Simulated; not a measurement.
# N₂ on a NaCl(111) slab cut from the Fm-3m phase: a probe moved over the surface at fixed height

A grid of calculations on N₂ on a NaCl(111) slab cut from the Fm-3m phase (4 atoms of substrate and one adsorbate in a 1 × 1 cell), to see where the energy is lowest and how it rises around there.

The COD cell was measured well above room temperature, so it is larger than a cold one.

Method: DFT PBE+D3(BJ), scalar-relativistic, plane waves, PAW.

2 further runs of the same task are left out: 2 set aside as unsound or not needed.

## Step 1: Starting point

The structure is cubic, space group Fm-3m (No. 225). The conventional cell has a = 5.575 Å, b = 5.575 Å, c = 5.575 Å, α = 90.00°, β = 90.00°, γ = 90.00°. Na (site symmetry m-3m) is surrounded by 6 Cl at 2.79 Å. Around Cl (site symmetry m-3m) lie 6 Na at 2.79 Å.

Coordinates:

```cif
data_structure
_symmetry_space_group_name_H-M 'P 1'
_symmetry_Int_Tables_number 1
_cell_length_a 3.9425
_cell_length_b 3.9425
_cell_length_c 3.9425
_cell_angle_alpha 60.000
_cell_angle_beta 60.000
_cell_angle_gamma 60.000
_cell_volume 43.33
loop_
_atom_site_label
_atom_site_type_symbol
_atom_site_fract_x
_atom_site_fract_y
_atom_site_fract_z
_atom_site_occupancy
Na1 Na 0.00000 0.00000 0.00000 1
Cl1 Cl 0.50000 0.50000 0.50000 1
```

This cell was relaxed beforehand with the same method: volume 21.67 Å³/atom, gap on the mesh 5.24 eV.

## Step 2: Plan of the scan

Atoms count from 1 in the order of the input.

N2 is moved over the surface cell at a fixed height above a rigid substrate; the origin of the map has the adsorbate above Na4; the height is held at 3.70 Å.

- position of N5 along the first surface vector, from above Na4: 6 values from 0.000 to 0.833, periodic
- position of N5 along the second surface vector, from above Na4: 6 values from 0.000 to 0.833, periodic

Nothing else is relaxed. Points are written as (first, second).

The two vectors of the plane (Å): (3.942, 0.000, 0.000); (-1.971, 3.414, 0.000).

Below, 8 of the grid's runs; all are launched alike.

## Step 3: The run at (0/6, 0/6) of the map's two axes

A dipole layer in the vacuum cancels the field that periodic copies would set up if the slab's two faces differ.

input.yaml reads:

```yaml
crystal:
  lattice:
    - [3.942468842, 0.0, 0.0]
    - [-1.971234421, 3.4142781708, 0.0]
    - [0.0, 0.0, 23.782939435]
  atoms:
    - { symbol: Cl, position: [0.3333333333, 0.6666666667, 0.168187789] }
    - { symbol: Na, position: [0.6666666667, 0.3333333333, 0.2358626098] }
    - { symbol: Cl, position: [0.0, 0.0, 0.3271120665] }
    - { symbol: Na, position: [0.3333333333, 0.6666666667, 0.3777051806] }
    - { symbol: "N", position: [0.3333333333, 0.6666666667, 0.5332788855] }
    - { symbol: "N", position: [0.3333333333, 0.6666666667, 0.5795305274] }
basis:
  ecutwfc: 420
kpoints:
  mp_grid: { grid: [9, 9, 1] }
hamiltonian:
  xc: pbe
  dispersion: d3bj
scf:
  occupations: { method: gaussian, width: 0.05 }
output:
  forces: true
  eigenvalues: true
efield:
  axis: 3
  dipole_correction: true
  ramp_width: 0.04
```

Run with:

```console
$ dft run input.yaml --threads 1 --pin off --max-ram 3072MiB --backend cpu --events-out ev --progress --plain --runs-dir out
```

Output, shortened:

```text
Warning: RAYON_NUM_THREADS=1 ignored (pool sized by the plan → 1); use --threads N
[...]
Pseudopotentials: kind: paw
Pseudopotential: Cl, paw, valence charge 7, recommended cutoff 420 eV (normal), Cl.paw
Pseudopotential: Na, paw, valence charge 9, recommended cutoff 420 eV (normal), Na.paw
Pseudopotential: N, paw, valence charge 5, recommended cutoff 420 eV (normal), N.paw
Functional definition: PBE
[...]
Crystal: 6 atoms, lattice volume = 320.135 Å³
Basis set: ecut = 420 eV, 6319 PW (Γ), exchange–correlation on 54×54×320 points (8 copies of the dense FFT grid, shifted against one another)
Bands: 27, of which v1, the nominal top of the filled ones, is band 21 counted from 1 (20 counted from 0)
Symmetry: 6 space group operations
Space group: P3m1 (ITA 156), of the structure as read, at distance tolerance 6.8e-5 Å
k-points: 12 of 81 (time reversal used)
[...]
SCF iter   1: F=—  HF=-5905.958346 eV  |F-HF|=—  |Δ(HF+E_count)|=         —  Δρ=6.59e-3  dr2=1.49e0  ethr=1.77e-3  p=0.188 e·Å  D=1.06e-1 V/Å  ΔV_dip=-2.53 eV  dr2_dipole=9.88e-1  V_vac-E_F(+/−)=5.23/7.75 eV  ⟨swp⟩=8.3  Hψ=1789  notcnv=0  defer=1
[...]
iteration 32: the SCF's residuals had fallen too slowly under its mixing. It goes on by minimising its free energy, and can end on another state than longer mixing would; under `scf.algorithm: density_mixing` no SCF does so, but by `scf.convergence.dm_fallback`
[...]
SCF iter  37: F=-5905.568381 eV  HF=-5905.568381 eV  |F-HF|=2.37e-9  |Δ(HF+E_count)|=  2.73e-12  Δρ=9.83e-7  dr2=3.09e-9  ethr=7.34e-12  p=0.402 e·Å  D=2.27e-1 V/Å  ΔV_dip=-5.41 eV  dr2_dipole=3.27e-10  V_vac-E_F(+/−)=3.04/8.45 eV  ⟨swp⟩=2.1  Hψ=1329  notcnv=0
[...]
SCF converged after 37 iterations
Free energy (F): -5905.568381 eV
[...]
E sigma→0 (E₀):  -5905.564213 eV
Entropy (-TS):   -0.008337 eV (-1.389 meV/atom)
Fermi energy:    -1.713390 eV
Dipole field:    D = 0.227455 V/Å  (p = 0.402407 e·Å, saw-weighted, corrected)
Work function:   Φ+ = 3.0438 eV   Φ− = 8.4534 eV
Levels:          The Fermi level and band energies are counted from a zero that moves with the ramp; work functions are not
[...]
--- Forces (eV/Å), atoms counted from 1 ---
  atom   1  Cl     0.00000000    -0.00000000     1.11150598
  atom   2  Na    -0.00000000     0.00000000    -1.12634480
  atom   3  Cl     0.00000000     0.00000000     0.12379444
  atom   4  Na    -0.00000000     0.00000000    -0.03623640
  atom   5  N     -0.00000000    -0.00000000    -1.16807454
  atom   6  N     -0.00000000    -0.00000000     1.09532621
[...]
--- Band table (eV; the first three rows and the last of 12) ---
  k-point 0: bands = ["-55.3484", "-52.4922", "-27.3560", "-27.2901", "-27.2577", "-27.2577", "-24.4094", "-24.3965", "-24.3965", "-18.3184", "-14.1859", "-12.8195", "-10.5876", "-10.5876", "-9.6594", "-6.9501", "-5.9269", "-5.9269", "-2.8055", "-1.8446", "-1.6462", "-1.6462", "-0.8051", [...]
[...]
```

It took 48 s on 1 thread of Intel Xeon Platinum 8259CL at 2.50GHz (Skylake/Cascade Lake), shared host; peak memory 0.6 GiB.

This gives work function 3.04 eV (top face), 8.45 eV (bottom face); dipole along +c 0.402 e·Å per cell.

## Step 4: The run at (0/6, 2/6) of the map's two axes

input.yaml, as its differences from that of step 3:

```diff
@@ -10,4 +10,4 @@
     - { symbol: Na, position: [0.3333333333, 0.6666666667, 0.3777051806] }
-    - { symbol: "N", position: [0.3333333333, 0.6666666667, 0.5332788855] }
-    - { symbol: "N", position: [0.3333333333, 0.6666666667, 0.5795305274] }
+    - { symbol: "N", position: [0.3333333333, 1.0, 0.5332788855] }
+    - { symbol: "N", position: [0.3333333333, 1.0, 0.5795305274] }
 basis:
```

Run with:

```console
$ dft run input.yaml --threads 1 --pin off --max-ram 3072MiB --backend cpu --events-out ev --progress --plain --runs-dir out
```

Output, shortened:

```text
[...]
SCF converged after 28 iterations
Free energy (F): -5905.559879 eV
[...]
E sigma→0 (E₀):  -5905.555797 eV
Entropy (-TS):   -0.008163 eV (-1.360 meV/atom)
Fermi energy:    -1.719395 eV
Dipole field:    D = 0.227482 V/Å  (p = 0.402456 e·Å, saw-weighted, corrected)
Work function:   Φ+ = 3.0455 eV   Φ− = 8.4557 eV
Levels:          The Fermi level and band energies are counted from a zero that moves with the ramp; work functions are not
[...]
--- Forces (eV/Å), atoms counted from 1 ---
  atom   1  Cl    -0.00006844    -0.00003353     1.10681128
  atom   2  Na     0.00003685    -0.00001794    -1.12065285
  atom   3  Cl    -0.00107917    -0.00008565     0.11666427
  atom   4  Na    -0.00372434     0.00622036    -0.04931292
  atom   5  N      0.00648786    -0.00863821    -1.12796796
  atom   6  N     -0.00165327     0.00255423     1.07441411
[...]
--- Band table (eV; the first three rows and the last of 41) ---
  k-point 0: bands = ["-55.3386", "-52.4917", "-27.3528", "-27.2817", "-27.2476", "-27.2471", "-24.4088", "-24.3961", "-24.3961", "-18.3049", "-14.1911", "-12.8052", "-10.5861", "-10.5824", "-9.6456", "-6.9365", "-5.9137", "-5.9135", "-2.8082", "-1.8519", "-1.6516", "-1.6515", "-0.7996", [...]
[...]
```

Wall time 49 s (1 thread of Intel Xeon Platinum 8259CL at 2.50GHz (Skylake/Cascade Lake), shared host); peak memory 0.65 GiB.

From the log: work function 3.05 eV (top face), 8.46 eV (bottom face); dipole along +c 0.402 e·Å per cell.

## Step 5: The run at (4/6, 2/6) of the map's two axes

input.yaml, as its differences from that of step 4:

```diff
@@ -10,4 +10,4 @@
     - { symbol: Na, position: [0.3333333333, 0.6666666667, 0.3777051806] }
-    - { symbol: "N", position: [0.3333333333, 1.0, 0.5332788855] }
-    - { symbol: "N", position: [0.3333333333, 1.0, 0.5795305274] }
+    - { symbol: "N", position: [1.0, 1.0, 0.5332788855] }
+    - { symbol: "N", position: [1.0, 1.0, 0.5795305274] }
 basis:
```

Run with:

```console
$ dft run input.yaml --threads 1 --pin off --max-ram 3072MiB --backend cpu --events-out ev --progress --plain --runs-dir out
```

Output, shortened:

```text
Warning: RAYON_NUM_THREADS=1 ignored (pool sized by the plan → 1); use --threads N
[...]
[... 5 set-up lines as earlier in the session ...]
[...]
Crystal: 6 atoms, lattice volume = 320.135 Å³
Basis set: ecut = 420 eV, 6319 PW (Γ), exchange–correlation on 54×54×320 points (8 copies of the dense FFT grid, shifted against one another)
Bands: 27, of which v1, the nominal top of the filled ones, is band 21 counted from 1 (20 counted from 0)
[... 2 set-up lines as earlier in the session ...]
k-points: 12 of 81 (time reversal used)
[...]
SCF converged after 37 iterations
Free energy (F): -5905.554698 eV
[...]
E sigma→0 (E₀):  -5905.550623 eV
Entropy (-TS):   -0.008151 eV (-1.358 meV/atom)
Fermi energy:    -1.725260 eV
Dipole field:    D = 0.227381 V/Å  (p = 0.402276 e·Å, saw-weighted, corrected)
Work function:   Φ+ = 3.0492 eV   Φ− = 8.4570 eV
Levels:          The Fermi level and band energies are counted from a zero that moves with the ramp; work functions are not
[...]
--- Forces (eV/Å), atoms counted from 1 ---
  atom   1  Cl     0.00000000    -0.00000000     1.10267656
  atom   2  Na     0.00000000     0.00000000    -1.11561444
  atom   3  Cl    -0.00000000     0.00000000     0.10998338
  atom   4  Na     0.00000000     0.00000000    -0.05562575
  atom   5  N     -0.00000000    -0.00000000    -1.10273912
  atom   6  N      0.00000000    -0.00000000     1.06136784
[...]
--- Band table (eV; the first three rows and the last of 12) ---
[... band rows left out ...]
[...]
```

It took 48 s on 1 thread of Intel Xeon Platinum 8259CL at 2.50GHz (Skylake/Cascade Lake), shared host; peak memory 0.6 GiB.

From the log: work function 3.05 eV (top face), 8.46 eV (bottom face); dipole along +c 0.402 e·Å per cell.

## Step 6: The run at (0/6, 1/6) of the map's two axes

input.yaml, as its differences from that of step 5:

```diff
@@ -10,4 +10,4 @@
     - { symbol: Na, position: [0.3333333333, 0.6666666667, 0.3777051806] }
-    - { symbol: "N", position: [1.0, 1.0, 0.5332788855] }
-    - { symbol: "N", position: [1.0, 1.0, 0.5795305274] }
+    - { symbol: "N", position: [0.3333333333, 0.8333333333, 0.5332788855] }
+    - { symbol: "N", position: [0.3333333333, 0.8333333333, 0.5795305274] }
 basis:
```

Run with:

```console
$ dft run input.yaml --threads 1 --pin off --max-ram 3072MiB --backend cpu --events-out ev --progress --plain --runs-dir out
```

Output, shortened:

```text
[...]
SCF converged after 40 iterations
Free energy (F): -5905.565513 eV
[...]
E sigma→0 (E₀):  -5905.561373 eV
Entropy (-TS):   -0.008281 eV (-1.380 meV/atom)
Fermi energy:    -1.715379 eV
Dipole field:    D = 0.227372 V/Å  (p = 0.402262 e·Å, saw-weighted, corrected)
Work function:   Φ+ = 3.0452 eV   Φ− = 8.4528 eV
Levels:          The Fermi level and band energies are counted from a zero that moves with the ramp; work functions are not
[...]
--- Forces (eV/Å), atoms counted from 1 ---
  atom   1  Cl    -0.00002362    -0.00000998     1.10986577
  atom   2  Na     0.00002490    -0.00002587    -1.12435635
  atom   3  Cl    -0.00050392     0.00017119     0.12138007
  atom   4  Na    -0.00381844     0.00645412    -0.04064843
  atom   5  N      0.00596973    -0.00919538    -1.15443439
  atom   6  N     -0.00165101     0.00260771     1.08824394
[...]
--- Band table (eV; the first three rows and the last of 41) ---
  k-point 0: bands = ["-55.3450", "-52.4920", "-27.3550", "-27.2872", "-27.2542", "-27.2540", "-24.4091", "-24.3963", "-24.3963", "-18.3137", "-14.1876", "-12.8147", "-10.5878", "-10.5852", "-9.6548", "-6.9454", "-5.9223", "-5.9221", "-2.8063", "-1.8470", "-1.6480", "-1.6479", "-0.8037", [...]
[...]
```

Run time: 64 s. Hardware: 1 thread of Intel Xeon Platinum 8259CL at 2.50GHz (Skylake/Cascade Lake), shared host; peak memory 0.66 GiB.

Read from this run: work function 3.05 eV (top face), 8.45 eV (bottom face); dipole along +c 0.402 e·Å per cell.

## Step 7: Point (0/6, 3/6) of the map's two axes

input.yaml, as its differences from that of step 6:

```diff
@@ -10,4 +10,4 @@
     - { symbol: Na, position: [0.3333333333, 0.6666666667, 0.3777051806] }
-    - { symbol: "N", position: [0.3333333333, 0.8333333333, 0.5332788855] }
-    - { symbol: "N", position: [0.3333333333, 0.8333333333, 0.5795305274] }
+    - { symbol: "N", position: [0.3333333333, 1.1666666667, 0.5332788855] }
+    - { symbol: "N", position: [0.3333333333, 1.1666666667, 0.5795305274] }
 basis:
```

Run with:

```console
$ dft run input.yaml --threads 1 --pin off --max-ram 3072MiB --backend cpu --events-out ev --progress --plain --runs-dir out
```

Output, shortened:

```text
[...]
SCF converged after 23 iterations
Free energy (F): -5905.557109 eV
[...]
E sigma→0 (E₀):  -5905.553057 eV
Entropy (-TS):   -0.008105 eV (-1.351 meV/atom)
Fermi energy:    -1.721335 eV
Dipole field:    D = 0.227574 V/Å  (p = 0.402618 e·Å, saw-weighted, corrected)
Work function:   Φ+ = 3.0452 eV   Φ− = 8.4576 eV
Levels:          The Fermi level and band energies are counted from a zero that moves with the ramp; work functions are not
[...]
--- Forces (eV/Å), atoms counted from 1 ---
  atom   1  Cl    -0.00008911    -0.00005145     1.10539539
  atom   2  Na     0.00002625     0.00001515    -1.11892911
  atom   3  Cl    -0.00108871    -0.00062857     0.11438723
  atom   4  Na    -0.00005940    -0.00003429    -0.05347399
  atom   5  N      0.00126167     0.00072843    -1.11519378
  atom   6  N     -0.00005077    -0.00002931     1.06773376
[...]
--- Band table (eV; the first three rows and the last of 25) ---
  k-point 0: bands = ["-55.3357", "-52.4917", "-27.3516", "-27.2793", "-27.2446", "-27.2440", "-24.4088", "-24.3961", "-24.3961", "-18.3008", "-14.1927", "-12.8003", "-10.5847", "-10.5812", "-9.6408", "-6.9324", "-5.9097", "-5.9095", "-2.8092", "-1.8542", "-1.6533", "-1.6533", "-0.7974", [...]
[...]
```

It took 27 s on 1 thread of Intel Xeon Platinum 8259CL at 2.50GHz (Skylake/Cascade Lake), shared host; peak memory 0.57 GiB.

From the log: work function 3.05 eV (top face), 8.46 eV (bottom face); dipole along +c 0.403 e·Å per cell.

## Step 8: The run at (2/6, 1/6) of the map's two axes

input.yaml, as its differences from that of step 7:

```diff
@@ -10,4 +10,4 @@
     - { symbol: Na, position: [0.3333333333, 0.6666666667, 0.3777051806] }
-    - { symbol: "N", position: [0.3333333333, 1.1666666667, 0.5332788855] }
-    - { symbol: "N", position: [0.3333333333, 1.1666666667, 0.5795305274] }
+    - { symbol: "N", position: [0.6666666667, 0.8333333333, 0.5332788855] }
+    - { symbol: "N", position: [0.6666666667, 0.8333333333, 0.5795305274] }
 basis:
@@ -24,2 +24,6 @@
   eigenvalues: true
+  write_density: true
+  write_potential: true
+  elf: true
+  volumetric_format: npy
 efield:
```

Run with:

```console
$ dft run input.yaml --threads 1 --pin off --max-ram 3072MiB --backend cpu --events-out ev --progress --plain --runs-dir out
```

Output, shortened:

```text
[...]
WARN: The output density's exchange-correlation potential varies sharply where the density is thin. Do not read a vacuum level from v_tot or v_xc, or from such a field of the output density. On a cell that repeats whose density bears no net charge and no dipole along the vacuum's axis use [...]
SCF converged after 39 iterations
Free energy (F): -5905.560890 eV
[...]
E sigma→0 (E₀):  -5905.556771 eV
Entropy (-TS):   -0.008238 eV (-1.373 meV/atom)
Fermi energy:    -1.719379 eV
Dipole field:    D = 0.227440 V/Å  (p = 0.402381 e·Å, saw-weighted, corrected)
Work function:   Φ+ = 3.0460 eV   Φ− = 8.4552 eV
Levels:          The Fermi level and band energies are counted from a zero that moves with the ramp; work functions are not
[...]
--- Forces (eV/Å), atoms counted from 1 ---
  atom   1  Cl     0.00004672     0.00002698     1.10684756
  atom   2  Na    -0.00004835    -0.00002792    -1.12071870
  atom   3  Cl     0.00097167     0.00056099     0.11664399
  atom   4  Na     0.00740331     0.00427430    -0.04730562
  atom   5  N     -0.01150736    -0.00664378    -1.13225258
  atom   6  N      0.00313478     0.00180987     1.07669325
[...]
--- Band table (eV; the first three rows and the last of 25) ---
  k-point 0: bands = ["-55.3385", "-52.4918", "-27.3533", "-27.2814", "-27.2475", "-27.2472", "-24.4089", "-24.3961", "-24.3961", "-18.3051", "-14.1911", "-12.8071", "-10.5851", "-10.5845", "-9.6474", "-6.9366", "-5.9139", "-5.9138", "-2.8082", "-1.8516", "-1.6516", "-1.6515", "-0.8006", [...]
[...]
```

Wall time 94 s (1 thread of Intel Xeon Platinum 8259CL at 2.50GHz (Skylake/Cascade Lake), shared host); peak memory 0.77 GiB.

Read from this run: work function 3.05 eV (top face), 8.46 eV (bottom face); dipole along +c 0.402 e·Å per cell.

Axes a, b and c in the maps are those of this run's conventional cell (a, b, c = 6.829, 3.942, 23.783 Å).

Density in a lattice plane of the grid's cell (edges 6.83 and 23.78 Å, at 0.000 of the third edge), which holds Cl and Na and N.

Values in e/Å³, 12 rows by 6 columns:
```
 0.00  0.00  0.00  0.00  0.00  0.00
 0.00  0.00  0.00  0.00  0.00  0.00
 0.00  0.00  0.00  0.00  0.00  0.00
 0.00  0.00  0.00  0.00  0.00  0.00
 0.12  0.00  0.01  0.00  0.13  3.76
 0.04  0.00  0.00  0.00  0.05  0.71
 0.02  0.01  0.01  0.01  0.14  0.01
 0.15  0.34  0.02  0.04  0.07  0.36
 0.02  0.04 11.01  0.04  0.03  0.02
 0.01  0.03  0.02  0.32 -0.06  0.33
 0.00  0.00  0.00  0.00  0.01  0.00
 0.00  0.00  0.00  0.00  0.00  0.00
```
Columns run along the first of these edges and rows up along the second, over one cell in 6 and 12 even steps from the bottom left corner. Atoms in the plane (fractional): Cl at (0.67, 0.17), Na at (0.33, 0.24), Cl at (0.00, 0.33), Na at (0.67, 0.38), N at (0.83, 0.53), N at (0.83, 0.58).

ELF in the same plane.

Ten even steps from ' ' (0.00) to '@' (0.96):
```
            
            
            
            
            
            
..      ..**
**      **@@
==      ==##
++      ++@@
            
==..    **  
%%##    ++++
@@##      ##
    ==  --  
    ::++%%**
      ##%%##
      ..++..
            
            
```
Columns run along the first of these edges and rows up along the second, over one cell in 6 and 20 even steps from the bottom left corner. Atoms in the plane (fractional): Cl at (0.67, 0.17), Na at (0.33, 0.24), Cl at (0.00, 0.33), Na at (0.67, 0.38), N at (0.83, 0.53), N at (0.83, 0.58).

Both are smooth fields of the valence electrons: close to the nuclei they are not physical.

Maxima of ELF outside the ion cores: 0.96 beside N, off the lines to its neighbours, 0.9 Å from N; 0.89 in the shell around Cl, 0.8 Å from Cl.

## Step 9: Point (1/6, 4/6) of the map's two axes

input.yaml, as its differences from that of step 8:

```diff
@@ -10,4 +10,4 @@
     - { symbol: Na, position: [0.3333333333, 0.6666666667, 0.3777051806] }
-    - { symbol: "N", position: [0.6666666667, 0.8333333333, 0.5332788855] }
-    - { symbol: "N", position: [0.6666666667, 0.8333333333, 0.5795305274] }
+    - { symbol: "N", position: [0.5, 1.3333333333, 0.5332788855] }
+    - { symbol: "N", position: [0.5, 1.3333333333, 0.5795305274] }
 basis:
@@ -24,6 +24,2 @@
   eigenvalues: true
-  write_density: true
-  write_potential: true
-  elf: true
-  volumetric_format: npy
 efield:
```

Run with:

```console
$ dft run input.yaml --threads 1 --pin off --max-ram 3072MiB --backend cpu --events-out ev --progress --plain --runs-dir out
```

Output, shortened:

```text
[...]
SCF converged after 47 iterations
Free energy (F): -5905.557729 eV
[...]
E sigma→0 (E₀):  -5905.553665 eV
Entropy (-TS):   -0.008128 eV (-1.355 meV/atom)
Fermi energy:    -1.719003 eV
Dipole field:    D = 0.227662 V/Å  (p = 0.402774 e·Å, saw-weighted, corrected)
Work function:   Φ+ = 3.0423 eV   Φ− = 8.4568 eV
Levels:          The Fermi level and band energies are counted from a zero that moves with the ramp; work functions are not
[...]
--- Forces (eV/Å), atoms counted from 1 ---
  atom   1  Cl    -0.00006195    -0.00001576     1.10648253
  atom   2  Na    -0.00000151     0.00001307    -1.12030983
  atom   3  Cl    -0.00046600    -0.00033257     0.11629460
  atom   4  Na     0.00361124    -0.00206400    -0.05339650
  atom   5  N     -0.00476175     0.00329658    -1.11877423
  atom   6  N      0.00168020    -0.00089776     1.06967276
[...]
--- Band table (eV; the first three rows and the last of 41) ---
  k-point 0: bands = ["-55.3382", "-52.4909", "-27.3528", "-27.2817", "-27.2469", "-27.2466", "-24.4080", "-24.3953", "-24.3953", "-18.3033", "-14.1906", "-12.8024", "-10.5860", "-10.5824", "-9.6428", "-6.9352", "-5.9121", "-5.9119", "-2.8076", "-1.8522", "-1.6511", "-1.6511", "-0.7984", [...]
[...]
```

Run time: 75 s. Hardware: 1 thread of Intel Xeon Platinum 8259CL at 2.50GHz (Skylake/Cascade Lake), shared host; peak memory 0.65 GiB.

Read from this run: work function 3.04 eV (top face), 8.46 eV (bottom face); dipole along +c 0.403 e·Å per cell.

[end of part 1 of 2]
